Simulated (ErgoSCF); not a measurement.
# SiH2Cl2 (dichlorosilane (DCS)) at HF/6-311+G(d,p)

Aim: the electronic atomisation energy of SiH2Cl2 (dichlorosilane (DCS)) at HF/6-311+G**, from 4 runs. 

The results are computed with ErgoSCF 3.8.

7 further runs of the same task are left out: 4 that didn't finish, 3 set aside as unsound or not needed.

**The experiment to reproduce.**

NIST CCCBDB quotes, for the gas: dipole moment 1.13 D.

The results are compared with them further down.

## Step 1: Starting point

The species is SiH2Cl2 (5 atoms), meant as a singlet with charge 0. SMILES: `Cl[SiH2]Cl`. The coordinates come from a PBE0-D4/def2-TZVP relaxation.

Bond lengths: Cl1–Si2 2.040 Å, Si2–Cl3 2.040 Å, Si2–H4 1.476 Å, Si2–H5 1.476 Å. Angles: Cl1–Si2–Cl3 110.1°, Cl1–Si2–H4 108.5°, Cl1–Si2–H5 108.5°, Cl3–Si2–H4 108.5°, Cl3–Si2–H5 108.5°, H4–Si2–H5 112.7°.

## Step 2: A single-point energy at HF/6-311+G(d,p)

run.inp reads:

```
set_nthreads(1)
molecule_inline
Cl  -1.95794524  -0.74341826   3.04113625
Si   0.25851453  -0.13549336  -0.05461309
Cl  -1.51026912   2.26162423  -2.50199739
H    0.66518360  -2.57418493  -1.34397322
H    2.63900253   1.05182156   0.78121278
EOF
tmpdir = "."
basis = "6-311+G**"
scf.output_mulliken_pop = 1
scf.use_diagonalization = 1
scf.max_number_of_iterations = 120
run "HF"
```

The basis set 6-311+G** is read from a file made from the Basis Set Exchange's data (not shown).

Command:

```console
$ ergo run.inp
```

The program printed:

```text
[...]
INSC SCF_general constructor, number of basis functions: 102
[...]
INSC Energy   1 =       -677.59859870411
[...]
INDE E_LUMO =          0.05556958439
[...]
INSC Energy  15 =      -1209.21628778264  ( diff     -0.000000000001364 )
[...]
RESC CONVERGED after  15 iterations.
RESC FINAL ENERGY:      -1209.21628778264
[...]
INSC SCF: dipole_moment_x [atomic units] =       0.64185769
INSC SCF: dipole_moment_y [atomic units] =      -0.28808917
INSC SCF: dipole_moment_z [atomic units] =      -0.10449971
[...]
```

It took 56 s on 1 thread of Intel Xeon Platinum 8375C at 2.90GHz (Ice Lake), shared host; peak memory 0.26 GiB.

## Step 3: The Cl atom

input.ego reads:

```
set_nthreads("env")
molecule_inline
Cl 0.00000000 0.00000000 0.00000000
EOF
scf.max_number_of_iterations = 120
basis = "6-311+G**"
scf.output_mulliken_pop = 1
spin_polarization = 1
scf.use_diagonalization = 1
tmpdir = "."
run "HF"
```

The basis set 6-311+G** is read from a file made from the Basis Set Exchange's data (not shown).

Command:

```console
$ ergo input.ego
```

The program printed:

```text
[...]
INSC SCF_general constructor, number of basis functions: 30
[...]
INSC Energy   1 =       -283.81502245190
[...]
INDE E_LUMO =         -0.04753168284
[...]
INSC Energy  12 =       -459.47423163717  ( diff     -0.000000000001876 )
[...]
RESC CONVERGED after  12 iterations.
RESC FINAL ENERGY:       -459.47423163717
RESC FINAL <S2> =          0.75518705089
[...]
INSC SCF: dipole_moment_x [atomic units] =       0.00000000
INSC SCF: dipole_moment_y [atomic units] =       0.00000000
INSC SCF: dipole_moment_z [atomic units] =       0.00000000
[...]
```

Wall time 1.5 s (1 thread of Intel Xeon Platinum 8375C at 2.90GHz (Ice Lake), shared host); peak memory 0.26 GiB.

## Step 4: The H atom

molecule.xyz reads:

```xyz
1
H
H      0.000000     0.000000     0.000000
```

job.ego reads:

```
set_nthreads("env")
scf.use_diagonalization = 1
scf.max_number_of_iterations = 120
scf.output_mulliken_pop = 1
tmpdir = "."
spin_polarization = 1
basis = "6-311+G**"
molecule "molecule.xyz"
run "HF"
```

The basis set 6-311+G** is read from a file made from the Basis Set Exchange's data (not shown).

Run the same way, it converges to -0.49981 Eh (log not shown).

## Step 5: The Si atom at the same level

run.inp reads:

```
# HF on Si
set_nthreads("env")
molecule_inline
Si     0.00000000     0.00000000     0.00000000
EOF
scf.max_number_of_iterations = 120
tmpdir = "."
basis = "6-311+G**"
scf.use_diagonalization = 1
scf.output_mulliken_pop = 1
spin_polarization = 2
run "HF"
```

The basis set 6-311+G** is read from a file made from the Basis Set Exchange's data (not shown).

Run the same way, it converges to -288.85051 Eh (log not shown).

## Step 6: What came out

Level: HF/6-311+G**.

```
                     quantity           value
       molecule: total energy  -1209.21629 Eh
      molecule: dipole moment          1.81 D
        Cl atom: total energy   -459.47423 Eh
       Cl atom: dipole moment          0.00 D
                Cl atom: ⟨S²⟩           0.755
         H atom: total energy     -0.49981 Eh
        H atom: dipole moment          0.00 D
                 H atom: ⟨S²⟩           0.750
        Si atom: total energy   -288.85051 Eh
       Si atom: dipole moment          0.00 D
                Si atom: ⟨S²⟩           2.006
electronic atomisation energy       11.366 eV
```

Taking the molecule apart into free atoms costs 11.37 eV (1097 kJ/mol), before zero-point energy and without spin-orbit coupling. Hartree–Fock lacks the correlation of the bonding pairs, which as a rule makes this value much too low; in minimal bases other errors can mask that. Mulliken charges (molecule) run from -0.21 on Cl1 to +0.70 on Si2; in a basis this large or diffuse they mean little. At HF/6-311+G**: The measured dipole moment is 1.13 D (NIST CCCBDB); the computed value is 0.68 D (60 %) too high.
